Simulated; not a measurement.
# TaN: response to strain, part 2 of 2

Aim: deform TaN (equal xx and yy strain of +1 %) and compute stress, forces and field gradients with LAPW, PAW and all-electron datasets made for the crystal.

DFT PBE; a database cell (COD). «Crystal datasets» are all-electron PAW datasets made for this crystal. Earlier steps stand in the parts before.

## 5. Datasets made for this crystal

Input file input.yaml:

```yaml
crystal:
  lattice:
    - [5.2479608756, 0.0, 0.0]
    - [-2.6239804377, 4.5448674363, 0.0]
    - [0.0, 0.0, 2.911]
  atoms:
    - { symbol: Ta, position: [0.3333333333, 0.6666666667, 0.5] }
    - { symbol: Ta, position: [0.6666666667, 0.3333333333, 0.5] }
    - { symbol: Ta, position: [0.0, 0.0, 0.0] }
    - { symbol: "N", position: [0.39285, 0.0, 0.0] }
    - { symbol: "N", position: [0.60715, 0.60715, 0.0] }
    - { symbol: "N", position: [0.0, 0.39285, 0.0] }
kpoints:
  mp_grid: { grid: [6, 6, 9] }
scf:
  occupations: { method: fermi_dirac, width: 0.01 }
hamiltonian:
  xc: pbe
  pseudopotentials: { kind: all_electron, datasets: crystal }
output:
  forces: true
  stress: true
  eigenvalues: true
  efg: { contact_densities: true }
```

Launch:

```console
$ dft run input.yaml --threads 2 --pin off --max-ram 6144MiB --backend cpu --events-out ev --progress --plain --runs-dir out
```

Log:

```text
hamiltonian.pseudopotentials.datasets: crystal makes datasets for this crystal and solves the spheres of its atoms anew in each pass: cutoff 520.0 eV, the density's 2080.0 eV; for an error of 0.50 meV an atom under PBE, 3.0 meV for the cell; an energy difference from a run of another recipe may be off by several times the error for the cell, under r2SCAN by more, where some 0.1 meV an atom stays at smaller errors; N in spheres of 0.841 Å, 5 of its electrons in bands; Ta in spheres of 1.217 Å, 27 of its electrons in bands
band count auto-derived: 64 (N_el = 96.0; filled up to band 48; 58 by the electrons, moments and atoms)
Ta: output.efg is read without spin–orbit coupling, which moves field gradients at and beside such atoms by some per cent and up to a factor of two; PAW files take it under magnetization.noncollinear and magnetization.spin_orbit
Engine: dft
Pseudopotentials: kind: all_electron
Pseudopotential: Ta, paw, valence charge 27, recommended cutoff 520 eV (normal), Koelling and Harmon's equation, gaussian nucleus
Pseudopotential: N, paw, valence charge 5, recommended cutoff 520 eV (normal), Koelling and Harmon's equation, gaussian nucleus
Functional definition: PBE
  parameter kappa = 0.804
  parameter beta = 0.06672455060314922
  exchange = pbe_x(kappa = kappa, mu = beta*pi^2/3)
  correlation = pbe_c(beta = beta)
Crystal: 6 atoms, lattice volume = 69.431 Å³
Basis set: ecut = 520 eV, 1895 PW (Γ), exchange–correlation on 80×80×48 points (8 copies of the dense FFT grid, shifted against one another)
Bands: 64, of which v1, the nominal top of the filled ones, is band 48 counted from 1 (47 counted from 0)
Symmetry: 12 space group operations
Space group: P-62m (ITA 189), of the structure as read, at distance tolerance 4.1e-5 Å
k-points: 35 of 324 (time reversal used)
Non-local potential: Ta, projectors of the file, l = 0: 2, l = 1: 2, l = 2: 1, l = 3: 2
Non-local potential: N, projectors of the file, l = 0: 1, l = 1: 1
PAW form: soft (Blöchl's): semilocal exchange-correlation on the pseudo side does not see the compensation charge
PAW one-centre angular grid: Ta, 590 points (default); XC on its mesh's 1783 points in the sphere
PAW one-centre angular grid: N, 110 points (default); XC on its mesh's 1899 points in the sphere
Initial density: superposition of atomic densities (neutral atoms: chi_scale 0, normalization atom)
Initial wavefunctions: pseudopotential atomic-orbital guess
Functional: x = pbe(κ = 0.804, μ = 0.2195149727645171), c = pbe(β = 0.06672455060314922)
iter 1 solved again at ethr=3.93e-2 eV; its pass at ethr=1.00e-1 eV (dr2=3.77e1 eV) is discarded
SCF iter   1: F=—  HF=-1278194.265264 eV  |F-HF|=—  |Δ(HF+E_count)|=         —  Δρ=2.10e-1  dr2=3.66e1  ethr=3.93e-2  ⟨swp⟩=2.0  Hψ=10577  notcnv=0
preconditioner: auto → Kerker (q_TF=auto, 2.880 Å⁻¹)  [metal: Δε(μ)=0.017 eV  Ē_g=23.167 eV  σ=0.010 eV  W_gap=0.40  n_scr=32 (ndim 8)  ℏωp=42.3 eV  f_vac=0.000  D(μ)=2.25/eV (n_scr^D=14)]
SCF iter   2: F=—  HF=-1278185.999119 eV  |F-HF|=—  |Δ(HF+E_count)|=    8.27e0  Δρ=7.17e-2  dr2=4.62e0  ethr=3.82e-2  ⟨swp⟩=3.1  Hψ=4856  notcnv=0
preconditioner: auto → Resta (q_TF=auto, 2.880 Å⁻¹)  ε∞=4.2  [insulator: Δε(μ)=0.148 eV  Ē_g=23.615 eV  σ=0.010 eV  W_gap=0.86  n_scr=32 (ndim 8)  ℏωp=42.3 eV  f_vac=0.000  D(μ)=0.54/eV (n_scr^D=0)  ε∞_Penn≈4.2]
iter 3 solved again at ethr=4.16e-4 eV; its pass at ethr=4.81e-3 eV (dr2=3.99e-1 eV) is discarded
SCF iter   3: F=—  HF=-1278184.674752 eV  |F-HF|=—  |Δ(HF+E_count)|=    1.32e0  Δρ=3.52e-2  dr2=4.01e-1  ethr=4.16e-4  ⟨swp⟩=2.1  Hψ=9817  notcnv=0  defer=1
SCF iter   4: F=—  HF=-1278184.677356 eV  |F-HF|=—  |Δ(HF+E_count)|=   2.60e-3  Δρ=1.53e-2  dr2=6.75e-2  ethr=4.16e-4  ⟨swp⟩=3.1  Hψ=5503  notcnv=0  defer=1
SCF iter   5: F=—  HF=-1278184.682446 eV  |F-HF|=—  |Δ(HF+E_count)|=   5.09e-3  Δρ=3.08e-3  dr2=5.44e-3  ethr=7.03e-5  ⟨swp⟩=3.1  Hψ=5736  notcnv=0  defer=2
SCF iter   6: F=—  HF=-1278184.681737 eV  |F-HF|=—  |Δ(HF+E_count)|=   7.09e-4  Δρ=9.00e-4  dr2=5.51e-4  ethr=5.66e-6  ⟨swp⟩=3.1  Hψ=5710  notcnv=0
SCF iter   7: F=—  HF=-1278184.681731 eV  |F-HF|=—  |Δ(HF+E_count)|=   6.06e-6  Δρ=3.56e-4  dr2=1.56e-4  ethr=5.74e-7  ⟨swp⟩=3.0  Hψ=5042  notcnv=0
SCF iter   8: F=—  HF=-1278184.681678 eV  |F-HF|=—  |Δ(HF+E_count)|=   5.31e-5  Δρ=1.53e-4  dr2=1.20e-5  ethr=1.63e-7  ⟨swp⟩=3.0  Hψ=5011  notcnv=0
SCF iter   9: F=—  HF=-1278184.681649 eV  |F-HF|=—  |Δ(HF+E_count)|=   2.88e-5  Δρ=3.85e-5  dr2=9.73e-7  ethr=1.25e-8  ⟨swp⟩=3.0  Hψ=4054  notcnv=0
SCF iter  10: F=-1278184.681649 eV  HF=-1278184.681649 eV  |F-HF|=5.45e-8  |Δ(HF+E_count)|=   1.09e-7  Δρ=9.89e-6  dr2=8.69e-8  ethr=1.01e-9  ⟨swp⟩=3.0  Hψ=4417  notcnv=0
SCF 1 converged in 10 iterations: F = -1278184.681649 eV  dr2 = 8.69e-8
  Residual-converged pass: ⟨swp⟩=3.0  Hψ=4061  notcnv=0  max |occ|·‖R‖ = 6.5e-6 eV (tolerance 6.7e-6 eV)  dr2=8.74e-8  dr2_onsite=4.07e-8  max |Δocc| = 7.8e-12
SCF converged after 10 iterations
Free energy (F): -1278184.681649 eV
Harris-Foulkes:  -1278184.681649 eV  (|F-HF|=5.45e-8)
Internal energy: -1278184.681070 eV  (E = F + TS)
E sigma→0 (E₀):  -1278184.681360 eV
Entropy (-TS):   -0.000578 eV (-0.096 meV/atom)
Past the cutoff: the bands carry plane waves up to 1.75 times it, of which those up to 1.5 times it add -0.000263 eV an atom, each by itself; the spheres take 0.000132 eV an atom off the energy for waves past 1.75 times it
By the cutoff:   a pressure is off by up to 0.006 GPa (1.2 times the spheres' own share and the shells' term, over an atom's volume, and 0.004 GPa: a bound that held against runs at twice the plane waves)
Past the cutoffs: a stress includes 0.0013 GPa for waves and charges beyond them, in addition to the slope of what the spheres take
In the spheres:  the bands' charges fall short by 7.6e-7 e at most (sound up to 1e-3)
Fermi energy:    24.135333 eV
--- Per-component energies (eV) ---
  The terms above E_closure are by the made datasets' own strengths, without shells solved beside the bands.
--- Forces (eV/Å), atoms counted from 1 ---
  atom   1  Ta     0.00000000     0.00000000    -0.00000000
  atom   2  Ta    -0.00000000     0.00000000     0.00000000
  atom   3  Ta    -0.00000000    -0.00000000    -0.00000000
  atom   4  N     -0.10873075     0.00000000     0.00000000
  atom   5  N      0.05436538     0.09416359    -0.00000000
  atom   6  N      0.05436538    -0.09416359    -0.00000000
  max |Σ_I F_I| component: 1.53e-16 eV/Å
--- Stress (GPa, compression-positive) ---
       -2.128617       0.000000      -0.000000
        0.000000      -2.128617       0.000000
       -0.000000       0.000000       0.740767
  P = ⅓ Tr σ = -1.1722 GPa (-11.722 kbar)
--- PAW observables at the nuclei: V_zz in 10²¹ V/m², potentials from the cell's mean, atoms counted from 1 ---
  atom   1  Ta V_zz =   -18.313754   η = 0.0000   by run symmetry: allowed
            electrostatic potential = -14498.579920 V   contact ρ = 8150572.137972 e/Å³
  atom   2  Ta V_zz =   -18.313754   η = 0.0000   by run symmetry: allowed
            electrostatic potential = -14498.579920 V   contact ρ = 8150572.137972 e/Å³
  atom   3  Ta V_zz =    +8.486388   η = 0.0000   by run symmetry: allowed
            electrostatic potential = -14499.172899 V   contact ρ = 8150634.658493 e/Å³
  atom   4  N  V_zz =    -1.367969   η = 0.2556   by run symmetry: allowed
            electrostatic potential = -528.115822 V   contact ρ = 1414.344580 e/Å³
  atom   5  N  V_zz =    -1.367969   η = 0.2556   by run symmetry: allowed
            electrostatic potential = -528.115822 V   contact ρ = 1414.344581 e/Å³
  atom   6  N  V_zz =    -1.367969   η = 0.2556   by run symmetry: allowed
            electrostatic potential = -528.115822 V   contact ρ = 1414.344581 e/Å³
--- Band table (eV; the first three rows and the last of 35) ---
  k-point 0: bands = ["-45.2559", "-45.2167", "-44.6184", "-12.0433", "-12.0433", "-11.7145", "-11.7145", "-11.5286", "-11.4323", "-11.2754", "-11.2754", "-10.6550", "2.9452", "2.9468", "2.9468", "2.9619", "2.9630", "2.9630", "2.9665", "2.9665", "2.9727", "2.9727", "2.9915", "2.9947", "3.0053", "3.0215", "3.5183", "3.5500", "3.5757", "3.5757", "3.5853", "3.5853", "3.6411", "5.9931", "8.5611", "8.5611", "14.9076", "17.6543", "17.6543", "17.7591", "18.5759", "18.5759", "19.1747", "19.1747", "19.9752", "20.8938", "22.1880", "23.2274", "23.2274", "24.8315", "24.8315", "25.7907", "26.0529", "26.0529", "26.4821", "27.2855", "27.2855", "29.2375"]
  k-point 1: bands = ["-45.2507", "-45.2117", "-44.6139", "-12.0268", "-12.0268", "-11.6976", "-11.6976", "-11.6320", "-11.5253", "-11.2730", "-11.2730", "-10.7356", "2.9474", "2.9477", "2.9477", "2.9623", "2.9626", "2.9626", "2.9708", "2.9708", "2.9718", "2.9718", "2.9917", "2.9948", "2.9993", "3.0156", "3.5197", "3.5502", "3.5749", "3.5749", "3.5882", "3.5882", "3.6352", "6.2154", "8.5069", "8.5069", "15.3111", "17.4656", "17.4656", "17.9528", "18.4318", "18.4318", "19.1232", "19.1232", "19.3229", "21.3247", "22.7755", "22.7956", "22.7956", "25.3679", "25.3679", "25.9962", "26.1066", "26.1066", "26.7195", "27.3044", "27.3044", "29.1054"]
  k-point 2: bands = ["-45.2376", "-45.1990", "-44.6024", "-11.9847", "-11.9847", "-11.8863", "-11.7551", "-11.6535", "-11.6535", "-11.2682", "-11.2682", "-10.9353", "2.9441", "2.9441", "2.9521", "2.9634", "2.9656", "2.9656", "2.9717", "2.9717", "2.9819", "2.9819", "2.9845", "2.9921", "2.9950", "3.0016", "3.5225", "3.5507", "3.5727", "3.5727", "3.5956", "3.5956", "3.6212", "6.8066", "8.3621", "8.3621", "16.3845", "16.9754", "16.9754", "17.5607", "18.1945", "18.1945", "18.9306", "18.9513", "18.9513", "22.3482", "22.3482", "22.5970", "24.0836", "25.5583", "25.5583", "26.2185", "26.2185", "26.5901", "27.3289", "27.7430", "27.7430", "28.9078"]
  k-point 34: bands = ["-45.1939", "-45.1939", "-44.5807", "-12.2654", "-12.2654", "-11.9604", "-11.7352", "-11.7352", "-11.5187", "-11.2766", "-11.2553", "-11.2553", "2.9232", "2.9409", "2.9409", "2.9662", "2.9735", "2.9735", "2.9756", "2.9756", "2.9786", "2.9786", "2.9915", "2.9995", "2.9995", "3.0034", "3.5238", "3.5514", "3.5683", "3.5683", "3.5978", "3.6093", "3.6093", "7.7669", "8.3357", "8.3357", "16.1168", "16.1168", "17.0045", "17.0395", "17.0395", "17.6989", "17.7287", "20.0422", "20.0422", "21.7700", "21.7700", "22.4711", "26.3450", "26.3450", "26.5469", "26.8773", "26.8773", "27.7062", "28.0206", "28.0206", "29.4043", "30.0374"]
```

Wall time 46 s (2 threads of Intel Xeon Platinum 8488C (Sapphire Rapids), shared host); peak memory 1.5 GiB.

Result: pressure -1.17 GPa; no gap; largest force 0.109 eV/Å; Vzz Ta1 -18.31 (η = 0.00), Ta3 8.49 (η = 0.00), N4 -1.37 (η = 0.26) (10²¹ V/m²).

## 6. Side by side

Stress (GPa, compression positive):

```
          method     xx     yy    zz    yz    xz    xy
            LAPW  -2.13  -2.13  0.74  0.00  0.00  0.00
             PAW  -2.23  -2.23  0.59  0.00  0.00  0.00
crystal datasets  -2.13  -2.13  0.74  0.00  0.00  0.00
```

Forces (eV/Å):

```
atom  LAPW x  LAPW y  LAPW z   PAW x   PAW y  PAW z  crystal datasets x  crystal datasets y  crystal datasets z
 Ta1   0.000   0.000   0.000   0.000   0.000  0.000               0.000               0.000               0.000
 Ta2   0.000   0.000   0.000   0.000   0.000  0.000               0.000               0.000               0.000
 Ta3   0.000   0.000   0.000   0.000   0.000  0.000               0.000               0.000               0.000
  N4  -0.109   0.000   0.000  -0.099   0.000  0.000              -0.109               0.000               0.000
  N5   0.054   0.094   0.000   0.050   0.086  0.000               0.054               0.094               0.000
  N6   0.054  -0.094   0.000   0.050  -0.086  0.000               0.054              -0.094               0.000
```

| method | pressure (GPa) | largest force (eV/Å) | Vzz Ta1 (10²¹ V/m²) | Vzz Ta3 (10²¹ V/m²) | Vzz N4 (10²¹ V/m²) | SCF cycles, all passes |
| --- | --- | --- | --- | --- | --- | --- |
| LAPW | -1.17 | 0.109 | – | – | – | 11 |
| PAW | -1.29 | 0.099 | -19.93 | 11.15 | -1.40 | 7 |
| crystal datasets | -1.17 | 0.109 | -18.31 | 8.49 | -1.37 | 10 |

## 7. Results

This closing draws on all 2 parts.

```
                                 quantity                                              value
                                 pressure  LAPW -1.17, PAW -1.29, crystal datasets -1.17 GPa
largest shear or deviatoric stress (LAPW)                                           1.91 GPa
```

The largest part of the stress beyond the pressure is 1.91 GPa in size, in the zz component; the atoms are carried along and not relaxed. No run of the undeformed cell stands beside it, so the pressure holds what the given cell had before the change. PAW: stress within 0.15 GPa of LAPW, forces within 10 meV/Å. Crystal datasets: stress within 0.01 GPa of LAPW, forces within 1 meV/Å. Spin-orbit coupling is left out, though the cell holds Ta; in elements this heavy it can shift bands and gaps by tenths of an eV.
